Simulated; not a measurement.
# CH₃BClFSe: single points with varied inputs

How do the results and run time of CH₃BClFSe respond when the settings are drawn wide?

Computed with an electronic-structure code, Gaussian basis. Level: the settings change from run to run.

**1. The relaxed structure**

An earlier PBE0-D4 in a triple-zeta def2 set relaxation fixed the geometry.

SMILES `C[Se]B(F)Cl`, 8 atoms, charge 0, spin multiplicity 1.

Atoms are counted from 1 here; the program's logs count them from 0.

Bond lengths: C1–Se2 1.948 Å, C1–H6 1.088 Å, C1–H7 1.087 Å, C1–H8 1.087 Å, Se2–B3 1.926 Å, B3–F4 1.319 Å, B3–Cl5 1.754 Å. Angles: Se2–C1–H6 106.2°, Se2–C1–H7 109.9°, Se2–C1–H8 109.9°, H6–C1–H7 110.1°, H6–C1–H8 110.1°, H7–C1–H8 110.6°, C1–Se2–B3 100.4°, Se2–B3–F4 118.0°, Se2–B3–Cl5 123.8°, F4–B3–Cl5 118.2°.

**2. RPA/def2-SVPD**

Options: correlated electrons set to all.

File in.yaml:

```yaml
crystal:
  periodic: [false, false, false]
  atoms:
    - {symbol: C, position_ang: [-0.840496, 0.869845, -0.530905]}
    - {symbol: Se, position_ang: [-0.666244, -0.129684, 1.131952]}
    - {symbol: B, position_ang: [0.963320, -1.096522, 0.786409]}
    - {symbol: F, position_ang: [1.413352, -1.908373, 1.723885]}
    - {symbol: Cl, position_ang: [1.881251, -0.959025, -0.701616]}
    - {symbol: H, position_ang: [-1.750310, 1.459666, -0.436763]}
    - {symbol: H, position_ang: [0.017255, 1.524603, -0.660443]}
    - {symbol: H, position_ang: [-0.926128, 0.182388, -1.368318]}
basis:
  gaussian: {orbitals: def2-SVPD}
hamiltonian: {xc: {name: HF}}
correlation: {method: rpa, electrons: all}
```

Command:

```bash
$ dft run in.yaml --threads 4 --pin off --events-out ev --progress --plain --max-ram 10444MiB
```

Log:

```text
Functional definition: HF
  name "HF"
  cite "Fock, Z. Phys. 61, 126 (1930) doi:10.1007/BF01340294"
  parent pbe
  exchange = exact_x
  correlation = 0
1495 factors; integrals over basis functions are off by at most 1.1e-3 eV
mean field evaluation 1: about -82248.3369 eV, gradient 2.9e1 eV
mean field evaluation 2: about -82248.3777 eV, gradient 2.9e1 eV
mean field evaluation 4: about -82250.5212 eV, gradient 3.1e0 eV
mean field evaluation 8: about -82250.5604 eV, gradient 1.9e-1 eV
mean field -82250.56063131 eV, -3022.6523517681 hartree, gradient 2.9e-6 eV, S^2 0.000000; 0 other end points of the search recorded, 0 dependent functions left out
reference -82250.56063131 eV, -3022.6523517681 hartree; 37, 37 occupied and 118, 118 virtual orbitals, 1495 factors
Total energy: -82276.78001741 eV, -3023.6158964351 hartree
```

Run time: 2.6 s. Hardware: 4 threads of INTEL XEON PLATINUM 8581C at 2.10GHz, shared host.

**3. wB97/6-31G***

Set apart from the defaults: atoms shaken by 0.15 Å, the search for lower states set to off.

File in.yaml:

```yaml
crystal:
  periodic: [false, false, false]
  atoms:
    - {symbol: C, position_ang: [-1.047433, 0.906960, -0.703358]}
    - {symbol: Se, position_ang: [-0.724200, -0.010347, 1.032816]}
    - {symbol: B, position_ang: [0.959057, -0.772914, 0.577150]}
    - {symbol: F, position_ang: [1.424637, -1.690889, 1.803682]}
    - {symbol: Cl, position_ang: [1.907851, -1.016457, -0.568846]}
    - {symbol: H, position_ang: [-1.524578, 1.315640, -0.568728]}
    - {symbol: H, position_ang: [0.129842, 1.414660, -0.672051]}
    - {symbol: H, position_ang: [-1.149565, -0.098106, -1.472849]}
basis:
  gaussian: {orbitals: "6-31G*"}
hamiltonian: {xc: {name: wB97}}
scf: {lower_state_search: off}
output: {forces: true}
```

Same command.

Log, cut to the lines that bear on the results:

```text
Functional definition: wB97
  name "wB97"
  cite "Chai & Head-Gordon, J. Chem. Phys. 128, 084106 (2008) doi:10.1063/1.2834918"
  cite "Becke, J. Chem. Phys. 107, 8554 (1997) doi:10.1063/1.475007"
[...]
  # The coefficients of nought are those of the uniform gas.
[...]
      + integral(e_c_pw_opposite_spin*poly(b97_u_opposite, 1, cos1, cos2, cos3, cos4))
[...]
1163 factors; their error is unknown
329 factors; integrals over basis functions are off by at most 1.7e-5 eV
[...]
mean field -82336.18782649 eV, -3025.7990931508 hartree, gradient 7.3e-6 eV, S^2 0.000000; 0 other end points of the search recorded, 0 dependent functions left out
[...]
reference -82336.18781921 eV, -3025.7990928832 hartree; 37, 37 occupied and 68, 68 virtual orbitals, 1163 factors
Total energy: -82336.18781921 eV, -3025.7990928832 hartree
Atom 0 at    -1.047433     0.906960    -0.703358 Å, force    57.476157   -47.899711   -14.323720 eV/Å
Atom 1 at    -0.724200    -0.010347     1.032816 Å, force    -0.283539     0.095181    -0.062367 eV/Å
Atom 2 at     0.959057    -0.772914     0.577150 Å, force    -4.353448    -2.477177    11.456142 eV/Å
Atom 3 at     1.424637    -1.690889     1.803682 Å, force    -1.557364     2.722181    -2.709657 eV/Å
Atom 4 at     1.907851    -1.016457    -0.568846 Å, force     5.889885    -0.694643    -8.285310 eV/Å
Atom 5 at    -1.524578     1.315640    -0.568728 Å, force   -53.014308    45.311061    13.461849 eV/Å
Atom 6 at     0.129842     1.414660    -0.672051 Å, force    -4.189171    -1.055652    -1.394364 eV/Å
Atom 7 at    -1.149565    -0.098106    -1.472849 Å, force     0.031789     3.998760     1.857428 eV/Å
Dipole moment:    -0.159146     0.375214    -0.614076 e Å
Checks for a lower state left out: stability, starts, cluster_reference, orbital_swaps, neighbouring_geometries, increment
```

It took 1.3 s on 4 threads of INTEL XEON PLATINUM 8581C at 2.10GHz, shared host.

Largest force 76.178 eV/Å, dipole 3.54 D.

**4. PBE/aug-cc-pVTZ**

Options: high accuracy.

File in.yaml:

```yaml
crystal:
  periodic: [false, false, false]
  atoms:
    - {symbol: C, position_ang: [-0.840496, 0.869845, -0.530905]}
    - {symbol: Se, position_ang: [-0.666244, -0.129684, 1.131952]}
    - {symbol: B, position_ang: [0.963320, -1.096522, 0.786409]}
    - {symbol: F, position_ang: [1.413352, -1.908373, 1.723885]}
    - {symbol: Cl, position_ang: [1.881251, -0.959025, -0.701616]}
    - {symbol: H, position_ang: [-1.750310, 1.459666, -0.436763]}
    - {symbol: H, position_ang: [0.017255, 1.524603, -0.660443]}
    - {symbol: H, position_ang: [-0.926128, 0.182388, -1.368318]}
basis:
  gaussian: {orbitals: aug-cc-pVTZ}
hamiltonian: {xc: {name: PBE}}
accuracy: high
```

Launched as before.

Log:

```text
Functional definition: PBE
  name "PBE"
  cite "Perdew, Burke & Ernzerhof, Phys. Rev. Lett. 77, 3865 (1996) doi:10.1103/PhysRevLett.77.3865"
  parent pbe
  parameter kappa = 0.804
  parameter beta = 0.06672455060314922
  exchange = pbe_x(kappa = kappa, mu = beta*pi^2/3)
  correlation = pbe_c(beta = beta)
4737 factors; integrals over basis functions are off by at most 3.8e-9 eV
mean field evaluation 1: about -82327.8419 eV, gradient 7.0e1 eV
mean field evaluation 2: about -82307.3749 eV, gradient 1.1e2 eV
mean field evaluation 4: about -82338.0494 eV, gradient 1.1e1 eV
mean field evaluation 8: about -82338.2445 eV, gradient 6.1e-1 eV
mean field evaluation 16: about -82338.2453 eV, gradient 1.2e-4 eV
mean field -82338.24531065 eV, -3025.8747042990 hartree, gradient 6.9e-8 eV, S^2 0.000000; 0 other end points of the search recorded, 0 dependent functions left out
reference -82338.24531678 eV, -3025.8747045244 hartree; 37, 37 occupied and 279, 279 virtual orbitals, 4737 factors
Total energy: -82338.24531678 eV, -3025.8747045244 hartree
```

It took 14 s on 4 threads of INTEL XEON PLATINUM 8581C at 2.10GHz, shared host; peak memory 2.9 GiB.

**5. wB97/def2-mTZVPP**

Options: atoms shaken by 0.15 Å.

File in.yaml:

```yaml
crystal:
  periodic: [false, false, false]
  atoms:
    - {symbol: C, position_ang: [-0.757709, 0.819831, -0.780793]}
    - {symbol: Se, position_ang: [-0.750129, -0.149489, 1.136287]}
    - {symbol: B, position_ang: [1.045983, -0.977452, 1.077083]}
    - {symbol: F, position_ang: [1.453038, -1.949706, 1.684328]}
    - {symbol: Cl, position_ang: [2.243510, -0.883182, -0.567041]}
    - {symbol: H, position_ang: [-1.693294, 1.435855, -0.443565]}
    - {symbol: H, position_ang: [0.123594, 1.391486, -0.559758]}
    - {symbol: H, position_ang: [-1.006613, 0.134606, -1.362894]}
basis:
  gaussian: {orbitals: def2-mTZVPP}
hamiltonian: {xc: {name: wB97}}
output: {forces: true}
```

The command is unchanged.

Log, cut to the lines that bear on the results:

```text
Functional definition: wB97
  name "wB97"
  cite "Chai & Head-Gordon, J. Chem. Phys. 128, 084106 (2008) doi:10.1063/1.2834918"
  cite "Becke, J. Chem. Phys. 107, 8554 (1997) doi:10.1063/1.475007"
[...]
  # The coefficients of nought are those of the uniform gas.
[...]
      + integral(e_c_pw_opposite_spin*poly(b97_u_opposite, 1, cos1, cos2, cos3, cos4))
1316 factors; their error is unknown
406 factors; integrals over basis functions are off by at most 2.1e-5 eV
[...]
mean field -82357.48183497 eV, -3026.5816335290 hartree, gradient 3.3e-5 eV, S^2 0.000000; 0 other end points of the search recorded, 0 dependent functions left out
[...]
reference -82357.48182517 eV, -3026.5816331689 hartree; 37, 37 occupied and 103, 103 virtual orbitals, 1316 factors
Total energy: -82357.48182517 eV, -3026.5816331689 hartree
Atom 0 at    -0.757709     0.819831    -0.780793 Å, force    -1.006920     6.292672    10.305376 eV/Å
Atom 1 at    -0.750129    -0.149489     1.136287 Å, force     1.129469     0.108265    -1.153992 eV/Å
Atom 2 at     1.045983    -0.977452     1.077083 Å, force    -1.189807     3.584785    -6.034976 eV/Å
Atom 3 at     1.453038    -1.949706     1.684328 Å, force     1.547976    -4.008471     3.947973 eV/Å
Atom 4 at     2.243510    -0.883182    -0.567041 Å, force    -1.582523     0.611291     1.838925 eV/Å
Atom 5 at    -1.693294     1.435855    -0.443565 Å, force     1.704884    -0.703933    -1.360475 eV/Å
Atom 6 at     0.123594     1.391486    -0.559758 Å, force     0.599871     0.093858    -1.471472 eV/Å
Atom 7 at    -1.006613     0.134606    -1.362894 Å, force    -1.202950    -5.978467    -6.071357 eV/Å
Dipole moment:    -0.457122     0.292160     0.070102 e Å
```

It took 2.3 s on 4 threads of INTEL XEON PLATINUM 8581C at 2.10GHz, shared host.

Largest force 12.117 eV/Å, dipole 2.63 D.

**6. revPBE0/def2-TZVPP**

Options: atoms shaken by 0.08 Å, density fitting with def2-universal-jkfit, D3(BJ) with three-body dispersion, relativity set to scalar.

File in.yaml:

```yaml
crystal:
  periodic: [false, false, false]
  atoms:
    - {symbol: C, position_ang: [-0.736241, 0.906454, -0.473006]}
    - {symbol: Se, position_ang: [-0.744251, -0.158955, 1.057028]}
    - {symbol: B, position_ang: [0.952148, -1.220722, 0.733438]}
    - {symbol: F, position_ang: [1.414043, -1.965559, 1.864818]}
    - {symbol: Cl, position_ang: [1.890227, -0.801432, -0.586995]}
    - {symbol: H, position_ang: [-1.684325, 1.462291, -0.397342]}
    - {symbol: H, position_ang: [0.105038, 1.453841, -0.701164]}
    - {symbol: H, position_ang: [-1.029259, 0.314425, -1.326473]}
basis:
  gaussian: {orbitals: def2-TZVPP, fitting: {mean_field: def2-universal-jkfit}}
hamiltonian: {xc: {name: revPBE0}, dispersion: d3bjatm, pseudopotentials: {relativity: scalar}}
output: {forces: true}
```

Launched as before.

Log, cut to the lines that bear on the results:

```text
Functional definition: revPBE0
  name "revPBE0"
  cite "Zhang & Yang, Phys. Rev. Lett. 80, 890 (1998) doi:10.1103/PhysRevLett.80.890"
  cite "Adamo & Barone, J. Chem. Phys. 110, 6158 (1999) doi:10.1063/1.478522"
  cite "Perdew, Burke & Ernzerhof, Phys. Rev. Lett. 77, 3865 (1996) doi:10.1103/PhysRevLett.77.3865"
[...]
675 factors; integrals over basis functions are off by at most 1.6e0 eV
[...]
mean field -82982.70755539 eV, -3049.5582549612 hartree, gradient 5.0e-5 eV, S^2 0.000000; 0 other end points of the search recorded, 0 dependent functions left out
[...]
reference -82982.70759129 eV, -3049.5582562803 hartree; 37, 37 occupied and 188, 188 virtual orbitals, 675 factors
Total energy: -82983.14861732 eV, -3049.5744636880 hartree
Relativity: scalar
Atom 0 at    -0.736241     0.906454    -0.473006 Å, force    -3.396301    -0.713351    -1.050624 eV/Å
Atom 1 at    -0.744251    -0.158955     1.057028 Å, force     1.315353    -1.738553     1.060583 eV/Å
Atom 2 at     0.952148    -1.220722     0.733438 Å, force    -1.168826    -0.097500     4.527163 eV/Å
Atom 3 at     1.414043    -1.965559     1.864818 Å, force    -0.975900     1.333711    -3.020696 eV/Å
Atom 4 at     1.890227    -0.801432    -0.586995 Å, force     1.259661    -0.251865    -1.326359 eV/Å
Atom 5 at    -1.684325     1.462291    -0.397342 Å, force     0.690439     0.654112     0.347720 eV/Å
Atom 6 at     0.105038     1.453841    -0.701164 Å, force     1.762543     1.396501    -0.083267 eV/Å
Atom 7 at    -1.029259     0.314425    -1.326473 Å, force     0.513031    -0.583055    -0.454521 eV/Å
Dipole moment:    -0.135453     0.275986    -0.440658 e Å
```

Wall time 1.8 s (4 threads of INTEL XEON PLATINUM 8581C at 2.10GHz, shared host).

Largest force 4.677 eV/Å, dipole 2.58 D.

(Part 1 of 2 ends here.)

Hardware for the timed runs behind this: 4 threads of Intel Xeon Platinum 8581C. The machines were shared with other jobs. The program was a development build.
